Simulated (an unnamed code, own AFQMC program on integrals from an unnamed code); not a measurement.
# NbCNH₆O₂ (triplet): quantum Monte Carlo beside coupled cluster as a fragment species, def2-SVP

Aim: compute NbCNH₆O₂ (triplet) with auxiliary-field quantum Monte Carlo on the same integrals as coupled cluster, and set the energies side by side.


To be run: PBE (unrestricted); CCSD(T) on UHF; r2SCAN (unrestricted); PBE0 (unrestricted); CCSD(T) on UHF; B3LYP (unrestricted); MP2 on UHF; wB97M-V (unrestricted); B2PLYP (unrestricted); Phaseless AFQMC, CISD trial on UHF.

12 further runs of the same task are left out: 3 that didn't finish, 9 set aside as unsound or not needed.

## (1) The geometry

The geometry is a PBE0/def2-SVP stationary point (not a proven minimum). No spin-orbit coupling is included. Elements past krypton take def2 core potentials.

11 atoms, charge 0, spin multiplicity 3.

Atoms are counted from 1 here; the program's logs count them from 0.

Bond lengths: C1–O2 1.380 Å, C1–H6 1.105 Å, C1–H7 1.105 Å, C1–H8 1.105 Å, O2–Nb3 1.886 Å, Nb3–N4 1.977 Å, Nb3–O5 1.889 Å, N4–H9 1.019 Å, N4–H10 1.019 Å, O5–H11 0.956 Å. Angles: O2–C1–H6 111.0°, O2–C1–H7 111.0°, O2–C1–H8 111.0°, H6–C1–H7 108.0°, H6–C1–H8 107.7°, H7–C1–H8 108.0°, C1–O2–Nb3 177.9°, O2–Nb3–N4 111.1°, O2–Nb3–O5 137.0°, N4–Nb3–O5 111.9°, Nb3–N4–H9 125.7°, Nb3–N4–H10 125.7°, H9–N4–H10 108.6°, Nb3–O5–H11 169.3°.

## (2) PBE (unrestricted)

in.yaml

```yaml
crystal:
  periodic: [false, false, false]
  atoms:
    - {symbol: C, position_ang: [-0.533384, -2.130760, 1.747123]}
    - {symbol: O, position_ang: [-0.334272, -0.936502, 1.084119]}
    - {symbol: Nb, position_ang: [-0.093154, 0.668816, 0.123369]}
    - {symbol: N, position_ang: [-0.974964, 0.578052, -1.643963]}
    - {symbol: O, position_ang: [0.766088, 2.328412, 0.399127]}
    - {symbol: H, position_ang: [0.429919, -2.608411, 2.001979]}
    - {symbol: H, position_ang: [-1.111118, -2.837863, 1.124988]}
    - {symbol: H, position_ang: [-1.089182, -1.972944, 2.689008]}
    - {symbol: H, position_ang: [-1.936548, 0.850668, -1.844451]}
    - {symbol: H, position_ang: [-0.545592, 0.244286, -2.506195]}
    - {symbol: H, position_ang: [1.143408, 3.205946, 0.374096]}
basis:
  gaussian: {orbitals: def2-SVP}
magnetization: {spin_polarized: true, initial_magnetization: 2}
hamiltonian: {xc: {name: PBE}}
output: {orbitals: {seedname: orbitals}}
```

Started as:

```console
dft run in.yaml --threads 1 --pin off --events-out ev --progress --plain --max-ram 5632MiB --backend cpu
```

What it wrote:

```text
Functional definition: PBE
  name "PBE"
  cite "Perdew, Burke & Ernzerhof, Phys. Rev. Lett. 77, 3865 (1996) doi:10.1103/PhysRevLett.77.3865"
  parent pbe
  parameter kappa = 0.804
  parameter beta = 0.06672455060314922
  exchange = pbe_x(kappa = kappa, mu = beta*pi^2/3)
  correlation = pbe_c(beta = beta)
1241 factors; their error is unknown
mean field evaluation 1: about -8240.3294 eV, gradient 6.9e1 eV
mean field evaluation 2: about -8096.2498 eV, gradient 1.8e2 eV
mean field evaluation 4: about -8257.3041 eV, gradient 1.9e1 eV
mean field evaluation 8: about -8259.3196 eV, gradient 6.7e-1 eV
mean field evaluation 16: about -8259.2818 eV, gradient 5.6e-4 eV
mean field -8259.28175101 eV, -303.5230060073 hartree, gradient 6.9e-5 eV, S^2 2.007727; 1 other end points of the search recorded, 0 dependent functions left out
reference -8259.28182051 eV, -303.5230085613 hartree; 25, 23 occupied and 92, 94 virtual orbitals, 1241 factors
Total energy: -8259.28182051 eV, -303.5230085613 hartree
```

Wall time 5.5 s (1 thread of AMD EPYC 7R13 (Zen 3), shared host); peak memory 4.5 GiB.

From the report: ⟨S²⟩ of the determinant 2.008 (pure triplet: 2.00).

## (3) CCSD(T) on UHF

Edit in.yaml of step 2 so:

```diff
@@ -17,3 +17,2 @@
 magnetization: {spin_polarized: true, initial_magnetization: 2}
-hamiltonian: {xc: {name: PBE}}
-output: {orbitals: {seedname: orbitals}}
+correlation: {method: ccsd_t, electrons: outside_noble_gas, hamiltonian_folder: ham}
```

Started as:

```console
dft run in.yaml --threads 1 --pin off --events-out ev --progress --plain --max-ram 16896MiB --backend cuda --devices 0, --max-vram 18GiB
```

What it wrote (excerpt; [...] marks lines left out):

```text
Functional definition: HF
  name "HF"
  cite "Fock, Z. Phys. 61, 126 (1930) doi:10.1007/BF01340294"
  parent pbe
[...]
1187 factors; integrals over basis functions are off by at most 1.1e-3 eV
[...]
mean field -8212.91284215 eV, -301.8189800366 hartree, gradient 3.7e-6 eV, S^2 2.011545; 9 other end points of the search recorded, 0 dependent functions left out
determinant -8212.91284215 eV, -301.8189800366 hartree, with singles and doubles -8235.56134910 eV, -302.6512973153 hartree
determinant -8211.65525851 eV, -301.7727646904 hartree, with singles and doubles -8234.13258714 eV, -302.5987912819 hartree
determinant -8211.41978791 eV, -301.7641113053 hartree, with singles and doubles -8233.71674870 eV, -302.5835095011 hartree
determinant -8210.20079867 eV, -301.7193142770 hartree, with singles and doubles -8232.72555322 eV, -302.5470837391 hartree
determinant -8209.75602347 eV, -301.7029690901 hartree, with singles and doubles -8232.47606750 eV, -302.5379153081 hartree
8 core orbitals not correlated: weight in the atoms' cores, before any rotation towards them, 0.967 or more for the frozen orbitals, at most 0.021 for the correlated occupied ones
reference -8212.91284215 eV, -301.8189800366 hartree; 17, 15 occupied and 92, 94 virtual orbitals, 1187 factors
second order -21.71745890 eV of doubles, -0.00000000 eV of singles
cycle   1  -22.65019361 eV  change   -1.7e-3 eV  update   1.7e-3
[...]
cycle   6  -22.65019039 eV  change   -3.5e-5 eV  update   4.0e-5
perturbative correction -0.70464106 eV, -0.0258950812 hartree
Total energy: -8236.26767359 eV, -302.6772542617 hartree
```

It took 6 s on 1 × NVIDIA H100 80GB HBM3 with 1 thread of AMD EPYC 7R13 (Zen 3), shared host; peak host memory 4.5 GiB.

From the report: ⟨S²⟩ of the determinant 2.012 (pure triplet: 2.00); correlation -23.3548 eV; T1 0.022; largest double amplitude 0.03.

This run also writes the integrals to the folder ham.

## (4) r2SCAN (unrestricted)

Edit in.yaml of step 3 so:

```diff
@@ -17,2 +17,2 @@
 magnetization: {spin_polarized: true, initial_magnetization: 2}
-correlation: {method: ccsd_t, electrons: outside_noble_gas, hamiltonian_folder: ham}
+hamiltonian: {xc: {name: r2SCAN}}
```

Started as:

```console
dft run in.yaml --threads 1 --pin off --events-out ev --progress --plain --max-ram 5632MiB --backend cpu
```

What it wrote:

```text
Functional definition: r2SCAN
  name "r2SCAN"
  cite "Furness, Kaplan, Ning, Perdew & Sun, J. Phys. Chem. Lett. 11, 8208 (2020) doi:10.1021/acs.jpclett.0c02405"
  cite "Furness, Kaplan, Ning, Perdew & Sun, J. Phys. Chem. Lett. 11, 9248 (2020) doi:10.1021/acs.jpclett.0c03077"
  parent r2scan
  parameter k0 = 0.174
  parameter k1 = 0.065
  parameter a1 = 4.9479
  exchange = r2scan_x(k0 = k0, k1 = k1, a1 = a1)
  correlation = r2scan_c
1241 factors; their error is unknown
mean field evaluation 1: about -8247.6089 eV, gradient 6.4e1 eV
mean field evaluation 2: about -8146.9695 eV, gradient 1.6e2 eV
mean field evaluation 4: about -8263.0724 eV, gradient 1.0e1 eV
mean field evaluation 8: about -8263.6462 eV, gradient 2.0e-1 eV
mean field evaluation 16: about -8263.6099 eV, gradient 2.0e-3 eV
mean field -8263.60992057 eV, -303.6820633050 hartree, gradient 4.9e-5 eV, S^2 2.010333; 0 other end points of the search recorded, 0 dependent functions left out
reference -8263.60995832 eV, -303.6820646923 hartree; 25, 23 occupied and 92, 94 virtual orbitals, 1241 factors
Total energy: -8263.60995832 eV, -303.6820646923 hartree
```

Run time: 10 s. Hardware: 1 thread of AMD EPYC 7R13 (Zen 3), shared host; peak memory 4.5 GiB.

From the report: ⟨S²⟩ of the determinant 2.010 (pure triplet: 2.00).

## (5) PBE0 (unrestricted)

Edit in.yaml of step 4 so:

```diff
@@ -17,2 +17,3 @@
 magnetization: {spin_polarized: true, initial_magnetization: 2}
-hamiltonian: {xc: {name: r2SCAN}}
+hamiltonian: {xc: {name: PBE0}}
+output: {orbitals: {seedname: orbitals}}
```

The command is unchanged.

What it wrote:

```text
Functional definition: PBE0
  name "PBE0"
  cite "Adamo & Barone, J. Chem. Phys. 110, 6158 (1999) doi:10.1063/1.478522"
  cite "Perdew, Burke & Ernzerhof, Phys. Rev. Lett. 77, 3865 (1996) doi:10.1103/PhysRevLett.77.3865"
  parent pbe
  parameter a = 0.25
  parameter kappa = 0.804
  parameter beta = 0.06672455060314922
  exchange = (1 - a)*pbe_x(kappa = kappa, mu = beta*pi^2/3) + a*exact_x
  correlation = pbe_c(beta = beta)
1187 factors; integrals over basis functions are off by at most 1.1e-3 eV
mean field evaluation 1: about -8245.3752 eV, gradient 5.8e1 eV
mean field evaluation 2: about -8191.6015 eV, gradient 1.2e2 eV
mean field evaluation 4: about -8258.1596 eV, gradient 4.7e0 eV
mean field evaluation 8: about -8258.5416 eV, gradient 1.0e0 eV
mean field evaluation 16: about -8258.5479 eV, gradient 3.3e-3 eV
mean field -8258.54788843 eV, -303.4960370549 hartree, gradient 6.7e-5 eV, S^2 2.007913; 2 other end points of the search recorded, 0 dependent functions left out
reference -8258.54794130 eV, -303.4960389979 hartree; 25, 23 occupied and 92, 94 virtual orbitals, 1187 factors
Total energy: -8258.54794130 eV, -303.4960389979 hartree
```

Wall time 8.5 s (1 thread of AMD EPYC 7R13 (Zen 3), shared host); peak memory 4.5 GiB.

From the report: ⟨S²⟩ of the determinant 2.008 (pure triplet: 2.00).

## (6) CCSD(T) on UHF

Edit in.yaml of step 5 so:

```diff
@@ -15,5 +15,4 @@
 basis:
-  gaussian: {orbitals: def2-SVP}
+  gaussian: {orbitals: def2-TZVPP}
 magnetization: {spin_polarized: true, initial_magnetization: 2}
-hamiltonian: {xc: {name: PBE0}}
-output: {orbitals: {seedname: orbitals}}
+correlation: {method: ccsd_t, electrons: outside_noble_gas}
```

Started as:

```console
dft run in.yaml --threads 1 --pin off --events-out ev --progress --plain --max-ram 16896MiB --backend cuda --devices 0, --max-vram 18GiB
```

What it wrote (excerpt; [...] marks lines left out):

```text
Functional definition: HF
  name "HF"
  cite "Fock, Z. Phys. 61, 126 (1930) doi:10.1007/BF01340294"
  parent pbe
[...]
1632 factors; integrals over basis functions are off by at most 1.0e-3 eV
[...]
mean field -8221.45707052 eV, -302.1329746378 hartree, gradient 1.8e-6 eV, S^2 2.011507; 7 other end points of the search recorded, 0 dependent functions left out
determinant -8221.45707052 eV, -302.1329746378 hartree, with singles and doubles -8249.62813194 eV, -303.1682420501 hartree
determinant -8220.23330937 eV, -302.0880022449 hartree, with singles and doubles -8248.29071025 eV, -303.1190927093 hartree
determinant -8219.98618604 eV, -302.0789206300 hartree, with singles and doubles -8247.91349683 eV, -303.1052303719 hartree
determinant -8218.81786671 eV, -302.0359856868 hartree, with singles and doubles -8246.94522362 eV, -303.0696469877 hartree
8 core orbitals not correlated: weight in the atoms' cores, before any rotation towards them, 0.963 or more for the frozen orbitals, at most 0.024 for the correlated occupied ones
reference -8221.45707052 eV, -302.1329746378 hartree; 17, 15 occupied and 239, 241 virtual orbitals, 1632 factors
second order -27.44211635 eV of doubles, -0.00000000 eV of singles
cycle   1  -27.90543666 eV  change    -2.2e0 eV  update   3.7e-2
[...]
cycle  10  -27.98321433 eV  change    3.2e-5 eV  update   2.5e-5
perturbative correction -1.19397265 eV, -0.0438776856 hartree
Total energy: -8250.63425750 eV, -303.2052164822 hartree
```

Wall time 20 s (1 × NVIDIA H100 80GB HBM3 with 1 thread of AMD EPYC 7R13 (Zen 3), shared host); peak host memory 4.5 GiB.

From the report: ⟨S²⟩ of the determinant 2.012 (pure triplet: 2.00); correlation -29.1772 eV; T1 0.020; largest double amplitude 0.03.

## (7) B3LYP (unrestricted)

Edit in.yaml of step 6 so:

```diff
@@ -15,4 +15,4 @@
 basis:
-  gaussian: {orbitals: def2-TZVPP}
+  gaussian: {orbitals: def2-SVP}
 magnetization: {spin_polarized: true, initial_magnetization: 2}
-correlation: {method: ccsd_t, electrons: outside_noble_gas}
+hamiltonian: {xc: {name: B3LYP}}
```

Started as:

```console
dft run in.yaml --threads 1 --pin off --events-out ev --progress --plain --max-ram 5632MiB --backend cpu
```

What it wrote (excerpt; [...] marks lines left out):

```text
Functional definition: B3LYP
  name "B3LYP"
  cite "Stephens, Devlin, Chabalowski & Frisch, J. Phys. Chem. 98, 11623 (1994) doi:10.1021/j100096a001"
  cite "Becke, Phys. Rev. A 38, 3098 (1988) doi:10.1103/PhysRevA.38.3098"
  cite "Lee, Yang & Parr, Phys. Rev. B 37, 785 (1988) doi:10.1103/PhysRevB.37.785"
  cite "Vosko, Wilk & Nusair, Can. J. Phys. 58, 1200 (1980) doi:10.1139/p80-159"
[...]
1187 factors; integrals over basis functions are off by at most 1.1e-3 eV
[...]
mean field -8266.91594439 eV, -303.8035574394 hartree, gradient 6.6e-5 eV, S^2 2.004973; 2 other end points of the search recorded, 0 dependent functions left out
reference -8266.91626142 eV, -303.8035690900 hartree; 25, 23 occupied and 92, 94 virtual orbitals, 1187 factors
Total energy: -8266.91626142 eV, -303.8035690900 hartree
```

It took 8.5 s on 1 thread of AMD EPYC 7R13 (Zen 3), shared host; peak memory 4.5 GiB.

From the report: ⟨S²⟩ of the determinant 2.005 (pure triplet: 2.00).

## (8) MP2 on UHF

Edit in.yaml of step 7 so:

```diff
@@ -15,4 +15,4 @@
 basis:
-  gaussian: {orbitals: def2-SVP}
+  gaussian: {orbitals: "def2-QZVPP.json"}
 magnetization: {spin_polarized: true, initial_magnetization: 2}
-hamiltonian: {xc: {name: B3LYP}}
+correlation: {method: mp2, electrons: outside_noble_gas}
```

Started as:

```console
dft run in.yaml --threads 1 --pin off --events-out ev --progress --plain --max-ram 16896MiB --backend cuda --devices 0, --max-vram 18GiB
```

What it wrote:

```text
Functional definition: HF
  name "HF"
  cite "Fock, Z. Phys. 61, 126 (1930) doi:10.1007/BF01340294"
  parent pbe
  exchange = exact_x
  correlation = 0
3020 factors; integrals over basis functions are off by at most 8.0e-4 eV
mean field evaluation 1: about -8212.8130 eV, gradient 4.7e1 eV
mean field evaluation 2: about -8212.8156 eV, gradient 4.7e1 eV
mean field evaluation 4: about -8221.5458 eV, gradient 4.1e0 eV
mean field evaluation 8: about -8221.8640 eV, gradient 2.3e-1 eV
mean field evaluation 16: about -8221.8500 eV, gradient 1.5e0 eV
mean field evaluation 32: about -8220.4063 eV, gradient 2.5e-1 eV
mean field -8221.86509786 eV, -302.1479693659 hartree, gradient 6.7e-6 eV, S^2 2.011593; 6 other end points of the search recorded, 0 dependent functions left out
8 core orbitals not correlated: weight in the atoms' cores, before any rotation towards them, 0.963 or more for the frozen orbitals, at most 0.024 for the correlated occupied ones
reference -8221.86509786 eV, -302.1479693659 hartree; 17, 15 occupied and 464, 466 virtual orbitals, 3020 factors
second order -29.43617287 eV of doubles, -0.00000000 eV of singles
Total energy: -8251.30127073 eV, -303.2297287665 hartree
```

Run time: 8 s. Hardware: 1 × NVIDIA H100 80GB HBM3 with 1 thread of AMD EPYC 7R13 (Zen 3), shared host; peak host memory 4.5 GiB.

From the report: ⟨S²⟩ of the determinant 2.012 (pure triplet: 2.00).

## (9) wB97M-V (unrestricted)

Edit in.yaml of step 8 so:

```diff
@@ -15,4 +15,5 @@
 basis:
-  gaussian: {orbitals: "def2-QZVPP.json"}
+  gaussian: {orbitals: def2-SVP}
 magnetization: {spin_polarized: true, initial_magnetization: 2}
-correlation: {method: mp2, electrons: outside_noble_gas}
+hamiltonian: {xc: {name: wB97M-V}}
+output: {orbitals: {seedname: orbitals}}
```

Started as:

```console
dft run in.yaml --threads 1 --pin off --events-out ev --progress --plain --max-ram 5632MiB --backend cpu
```

What it wrote (excerpt; [...] marks lines left out):

```text
Functional definition: wB97M-V
  name "wB97M-V"
  cite "Mardirossian & Head-Gordon, J. Chem. Phys. 144, 214110 (2016) doi:10.1063/1.4952647"
  cite "Becke, J. Chem. Phys. 107, 8554 (1997) doi:10.1063/1.475007"
  cite "Vydrov & Van Voorhis, J. Chem. Phys. 133, 244103 (2010) doi:10.1063/1.3521275"
  # Of w^i u^j: cxij and so on, Table III.
[...]
  gx(w, u) = 1 - cx + cx01*u + cx10*w
  gss(w, u) = css00 + css04*u^4 + css10*w + css20*w^2 + css43*w^4*u^3
  gos(w, u) = cos00 + cos10*w + (cos20 + cos21*u)*w^2 + (cos60 + cos61*u)*w^6
[...]
      + integral(e_c_pw_mod_opposite_spin*gos(b97_w_opposite, b97_u_opposite)) + vv10(b, c)
1187 factors; integrals over basis functions are off by at most 1.1e-3 eV
312 factors; integrals over basis functions are off by at most 1.2e-5 eV
[...]
mean field -8261.06915889 eV, -303.5886920354 hartree, gradient 4.6e-5 eV, S^2 2.004541; 2 other end points of the search recorded, 0 dependent functions left out
reference -8261.06924036 eV, -303.5886950294 hartree; 25, 23 occupied and 92, 94 virtual orbitals, 1187 factors
Total energy: -8261.06924036 eV, -303.5886950294 hartree
```

Wall time 35 s (1 thread of AMD EPYC 7R13 (Zen 3), shared host); peak memory 4.5 GiB.

From the report: ⟨S²⟩ of the determinant 2.005 (pure triplet: 2.00).

## (10) B2PLYP (unrestricted)

Edit in.yaml of step 9 so:

```diff
@@ -17,3 +17,3 @@
 magnetization: {spin_polarized: true, initial_magnetization: 2}
-hamiltonian: {xc: {name: wB97M-V}}
-output: {orbitals: {seedname: orbitals}}
+hamiltonian: {xc: {name: B2PLYP}}
+correlation: {electrons: outside_noble_gas}
```

Same command.

What it wrote (excerpt; [...] marks lines left out):

```text
Functional definition: B2PLYP
  name "B2PLYP"
  cite "Grimme, J. Chem. Phys. 124, 034108 (2006) doi:10.1063/1.2148954"
  cite "Becke, Phys. Rev. A 38, 3098 (1988) doi:10.1103/PhysRevA.38.3098"
  cite "Lee, Yang & Parr, Phys. Rev. B 37, 785 (1988) doi:10.1103/PhysRevB.37.785"
[...]
1187 factors; integrals over basis functions are off by at most 1.1e-3 eV
[...]
mean field -8247.66076018 eV, -303.0959424713 hartree, gradient 5.8e-6 eV, S^2 2.006424; 2 other end points of the search recorded, 0 dependent functions left out
8 core orbitals not correlated: weight in the atoms' cores, before any rotation towards them, 0.978 or more for the frozen orbitals, at most 0.012 for the correlated occupied ones
reference -8247.66096036 eV, -303.0959498277 hartree; 17, 15 occupied and 92, 94 virtual orbitals, 1187 factors
second order -27.18850361 eV of doubles, -0.00000000 eV of singles
Total energy: -8255.00185633 eV, -303.3657227789 hartree
```

Run time: 12 s. Hardware: 1 thread of AMD EPYC 7R13 (Zen 3), shared host; peak memory 4.5 GiB.

From the report: ⟨S²⟩ of the determinant 2.006 (pure triplet: 2.00).

## (11) Phaseless AFQMC, CISD trial on UHF

It reads the integrals that the CCSD(T) run on this determinant wrote.

Started as:

```console
afqmc ham --method phaseless --trial cisd --walkers 700 --populations 10 --least-time 60 --time-step 0.005 --steps-per-block 50 --equilibration-blocks 40 --max-blocks 4000 --target-error 0.00034 --factor-cut 1e-05 --start spin_pure --seed 2956 --release-times 0.24,0.48,0.8,1.2 --release-step 0.04 --release-every 5 --taylor-order 6
```

What it wrote:

```text
orbitals 109  electrons 17 15  factors 946 of 1187
reference energy -301.81898004 Eh
CCSD correlation -0.83237825 Eh in 17 cycles, weight of the determinant in the CISD state 0.7595
energy of the start -302.650898 Eh
 block  time / (1/Eh)  mean weight  energy / Eh
     1     0.250  1.0005  -302.617330
     2     0.500  1.0005  -302.635820
     3     0.750  0.9995  -302.652290
     4     1.000  1.0002  -302.663014
     5     1.250  0.9990  -302.670672
     6     1.500  0.9982  -302.662668
     7     1.750  1.0006  -302.665768
     8     2.000  0.9995  -302.674450
     9     2.250  1.0003  -302.673543
    10     2.500  1.0007  -302.675082
    15     3.750  0.9989  -302.672257
    22     5.500  0.9983  -302.681834
    29     7.250  0.9999  -302.676897
    36     9.000  1.0001  -302.677912
    43    10.750  0.9994  -302.683445
    50    12.500  0.9999  -302.681625
    57    14.250  1.0001  -302.679401
    64    16.000  0.9997  -302.694042
    71    17.750  0.9996  -302.683093
    78    19.500  0.9992  -302.681870
    85    21.250  0.9996  -302.684777
    92    23.000  1.0008  -302.681495
    99    24.750  0.9993  -302.675476
   106    26.500  1.0000  -302.681699
   113    28.250  1.0010  -302.688314
   120    30.000  1.0004  -302.687480
   127    31.750  0.9994  -302.679243
   134    33.500  0.9992  -302.675699
   141    35.250  0.9996  -302.685281
   148    37.000  0.9992  -302.682668
   155    38.750  1.0006  -302.691056
   162    40.500  0.9988  -302.681231
   169    42.250  1.0004  -302.687979
   176    44.000  0.9998  -302.686820
   183    45.750  1.0001  -302.684023
   190    47.500  1.0008  -302.680876
   197    49.250  0.9998  -302.679042
   204    51.000  1.0020  -302.676370
   211    52.750  0.9992  -302.682374
   218    54.500  0.9994  -302.675889
   225    56.250  1.0015  -302.676867
   232    58.000  0.9999  -302.669568
   239    59.750  1.0000  -302.676492
   246    61.500  1.0010  -302.690489
   253    63.250  1.0017  -302.675512
   260    65.000  0.9995  -302.688531
   267    66.750  0.9995  -302.675920
   274    68.500  1.0000  -302.672238
   281    70.250  0.9999  -302.681319
   288    72.000  1.0017  -302.681346
   295    73.750  0.9990  -302.680477
   302    75.500  1.0002  -302.679876
   309    77.250  1.0004  -302.681984
error from the spread of 10 populations
released: time / (1/Eh)  energy / Eh  error  mean overlap
  0.24  -302.681568  0.001048  0.9962
  0.48  -302.681768  0.000657  0.9915
  0.80  -302.681160  0.001185  0.9821
  1.20  -302.680137  0.001721  0.9897
energy -302.681553 +/- 0.000605 Eh
```

Hardware: 1 × NVIDIA H100 80GB HBM3 with 2 threads of AMD EPYC 7R13 (Zen 3), shared host.

Energy -8236.3847 ± 0.0165 eV. Caveats: constraint bias not in the error; error above the target.

## (12) AFQMC on the ladder

On the UHF determinant, counted from CCSD(T) (a yardstick, not exact):

| level | energy (eV) | from CCSD(T) (kJ/mol) | statistical error (kJ/mol) |
| --- | --- | --- | --- |
| HF | -8212.9128 | +2253.4 |  |
| MP2 | -8234.6303 | +158.0 |  |
| CCSD | -8235.5630 | +68.0 |  |
| CCSD(T) | -8236.2677 | 0.0 |  |
| Phaseless AFQMC, CISD trial, step 0.005, 700 walkers | -8236.3847 | -11.3 | 1.6 |

The functionals' totals stand on their own zeros and serve differences with other points: PBE -8259.282 eV; r2SCAN -8263.610 eV; PBE0 -8258.548 eV; B3LYP -8266.916 eV; wB97M-V -8261.069 eV; B2PLYP -8255.002 eV.

## (13) Outcome

```
                                       quantity               value
Phaseless AFQMC, CISD trial on UHF from CCSD(T)  -11.3 ± 1.6 kJ/mol
```

What this shows: On UHF the phaseless walk with the CISD trial lies -11.3 kJ/mol from CCSD(T), 7 times its error bar. Error bars are statistical and leave out the constraint, the time step and what remains of the start. Nb carries a core potential, and spin-orbit coupling is left out.
